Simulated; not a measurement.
**SrTiO3: P on a O site**

Aim: put P on a O site into a supercell of SrTiO3, relax it, and see where its spin, its levels and any extra charge sit.

Program: an electronic-structure code. Level of theory: DFT PBE, scalar-relativistic, plane waves, PAW. These are calculated values, not measurements.

**1. The structure to begin with**

The structure is cubic, space group Pm-3m (No. 221). The conventional cell has a = 3.905 Å, b = 3.905 Å, c = 3.905 Å, α = 90.00°, β = 90.00°, γ = 90.00°. Sr (site symmetry m-3m) has 12 O at 2.76 Å as nearest neighbours. Around Ti (site symmetry m-3m) lie 6 O at 1.95 Å. O (site symmetry 4/mmm) is surrounded by 2 Ti at 1.95 Å and 4 Sr at 2.76 Å.

As a file:

```xyz
40
Lattice="7.8106 0.0000 0.0000 0.0000 7.8106 0.0000 0.0000 0.0000 7.8106" Properties=species:S:1:pos:R:3 pbc="T T T"
Sr    1.9526    1.9526    1.9526
Sr    1.9526    1.9526    5.8579
Sr    1.9526    5.8579    1.9526
Sr    1.9526    5.8579    5.8579
Sr    5.8579    1.9526    1.9526
Sr    5.8579    1.9526    5.8579
Sr    5.8579    5.8579    1.9526
Sr    5.8579    5.8579    5.8579
Ti    0.0000    0.0000    0.0000
Ti    0.0000    0.0000    3.9053
Ti    0.0000    3.9053    0.0000
Ti    0.0000    3.9053    3.9053
Ti    3.9053    0.0000    0.0000
Ti    3.9053    0.0000    3.9053
Ti    3.9053    3.9053    0.0000
Ti    3.9053    3.9053    3.9053
O     1.9526    0.0000    0.0000
O     1.9526    0.0000    3.9053
O     1.9526    3.9053    0.0000
O     1.9526    3.9053    3.9053
O     5.8579    0.0000    0.0000
O     5.8579    0.0000    3.9053
O     5.8579    3.9053    0.0000
O     5.8579    3.9053    3.9053
O     0.0000    1.9526    0.0000
O     0.0000    1.9526    3.9053
O     0.0000    5.8579    0.0000
O     0.0000    5.8579    3.9053
O     3.9053    1.9526    0.0000
O     3.9053    1.9526    3.9053
O     3.9053    5.8579    0.0000
O     3.9053    5.8579    3.9053
O     0.0000    0.0000    1.9526
O     0.0000    0.0000    5.8579
O     0.0000    3.9053    1.9526
O     0.0000    3.9053    5.8579
O     3.9053    0.0000    1.9526
O     3.9053    0.0000    5.8579
O     3.9053    3.9053    1.9526
O     3.9053    3.9053    5.8579
```

The runs take a perfect supercell of 40 atoms; the defect goes to fractional position (0.250, 0.000, 0.000).

**2. The perfect supercell**

The input, input.yaml:

```yaml
crystal:
  lattice:
    - [7.81056, 0.0, 0.0]
    - [0.0, 7.81056, 0.0]
    - [0.0, 0.0, 7.81056]
  atoms:
    - { symbol: Sr, position: [0.25, 0.25, 0.25] }
    - { symbol: Sr, position: [0.25, 0.25, 0.75] }
    - { symbol: Sr, position: [0.25, 0.75, 0.25] }
    - { symbol: Sr, position: [0.25, 0.75, 0.75] }
    - { symbol: Sr, position: [0.75, 0.25, 0.25] }
    - { symbol: Sr, position: [0.75, 0.25, 0.75] }
    - { symbol: Sr, position: [0.75, 0.75, 0.25] }
    - { symbol: Sr, position: [0.75, 0.75, 0.75] }
    - { symbol: Ti, position: [0.0, 0.0, 0.0] }
    - { symbol: Ti, position: [0.0, 0.0, 0.5] }
    - { symbol: Ti, position: [0.0, 0.5, 0.0] }
    - { symbol: Ti, position: [0.0, 0.5, 0.5] }
    - { symbol: Ti, position: [0.5, 0.0, 0.0] }
    - { symbol: Ti, position: [0.5, 0.0, 0.5] }
    - { symbol: Ti, position: [0.5, 0.5, 0.0] }
    - { symbol: Ti, position: [0.5, 0.5, 0.5] }
    - { symbol: O, position: [0.25, 0.0, 0.0] }
    - { symbol: O, position: [0.25, 0.0, 0.5] }
    - { symbol: O, position: [0.25, 0.5, 0.0] }
    - { symbol: O, position: [0.25, 0.5, 0.5] }
    - { symbol: O, position: [0.75, 0.0, 0.0] }
    - { symbol: O, position: [0.75, 0.0, 0.5] }
    - { symbol: O, position: [0.75, 0.5, 0.0] }
    - { symbol: O, position: [0.75, 0.5, 0.5] }
    - { symbol: O, position: [0.0, 0.25, 0.0] }
    - { symbol: O, position: [0.0, 0.25, 0.5] }
    - { symbol: O, position: [0.0, 0.75, 0.0] }
    - { symbol: O, position: [0.0, 0.75, 0.5] }
    - { symbol: O, position: [0.5, 0.25, 0.0] }
    - { symbol: O, position: [0.5, 0.25, 0.5] }
    - { symbol: O, position: [0.5, 0.75, 0.0] }
    - { symbol: O, position: [0.5, 0.75, 0.5] }
    - { symbol: O, position: [0.0, 0.0, 0.25] }
    - { symbol: O, position: [0.0, 0.0, 0.75] }
    - { symbol: O, position: [0.0, 0.5, 0.25] }
    - { symbol: O, position: [0.0, 0.5, 0.75] }
    - { symbol: O, position: [0.5, 0.0, 0.25] }
    - { symbol: O, position: [0.5, 0.0, 0.75] }
    - { symbol: O, position: [0.5, 0.5, 0.25] }
    - { symbol: O, position: [0.5, 0.5, 0.75] }
basis:
  ecutwfc: 420
  fft_grid_basis: typed
kpoints:
  mp_grid: { grid: [2, 2, 2] }
hamiltonian:
  xc: pbe
  pseudopotentials: { kind: paw }
scf:
  occupations: { method: gaussian, width: 0.05 }
output:
  forces: true
  stress: false
  eigenvalues: true
  bader: false
  write_density: true
  volumetric_format: npy
```

Run with:

```sh
dft run input.yaml --threads 4 --pin off --max-ram 10240MiB --backend cpu --events-out ev --progress --plain --runs-dir out
```

The program printed (excerpt; [...] marks lines left out):

```text
Warning: RAYON_NUM_THREADS=4 ignored (pool sized by the plan → 4); use --threads N
[...]
Pseudopotentials: kind: paw
Pseudopotential: Sr, paw, valence charge 10, recommended cutoff 420 eV (normal), Sr.paw
Pseudopotential: Ti, paw, valence charge 12, recommended cutoff 420 eV (normal), Ti.paw
Pseudopotential: O, paw, valence charge 6, recommended cutoff 420 eV (normal), O.paw
Functional definition: PBE
[...]
Crystal: 40 atoms, lattice volume = 476.482 Å³
Basis set: ecut = 420 eV, 9315 PW (Γ), exchange–correlation on 108×108×108 points (8 copies of the dense FFT grid, shifted against one another)
Bands: 200, of which v1, the nominal top of the filled ones, is band 160 counted from 1 (159 counted from 0)
[...]
SCF iter   6: F=-62035.606097 eV  HF=-62035.606097 eV  |F-HF|=9.07e-9  |Δ(HF+E_count)|=   1.70e-7  Δρ=3.74e-6  dr2=3.63e-8  ethr=3.13e-11  ⟨swp⟩=9.8  Hψ=2982  notcnv=0
[...]
SCF converged after 6 iterations
Free energy (F): -62035.606097 eV
[...]
E sigma→0 (E₀):  -62035.606097 eV
Fermi energy:    10.929592 eV
[...]
--- Forces (eV/Å), atoms counted from 1 ---
  atom   1  Sr    -0.00000000     0.00000000     0.00000000
  atom   2  Sr    -0.00000000     0.00000000     0.00000000
  atom   3  Sr    -0.00000000     0.00000000     0.00000000
  atom   4  Sr    -0.00000000     0.00000000     0.00000000
  atom   5  Sr     0.00000000     0.00000000    -0.00000000
  atom   6  Sr    -0.00000000     0.00000000    -0.00000000
  atom   7  Sr    -0.00000000     0.00000000    -0.00000000
  atom   8  Sr    -0.00000000     0.00000000    -0.00000000
[...]
--- Band table (eV) ---
[...]
```

It took 10 s on 4 threads of Arm Neoverse N1, shared host; peak memory 1.9 GiB.

(Part 1 of 4 ends here.)
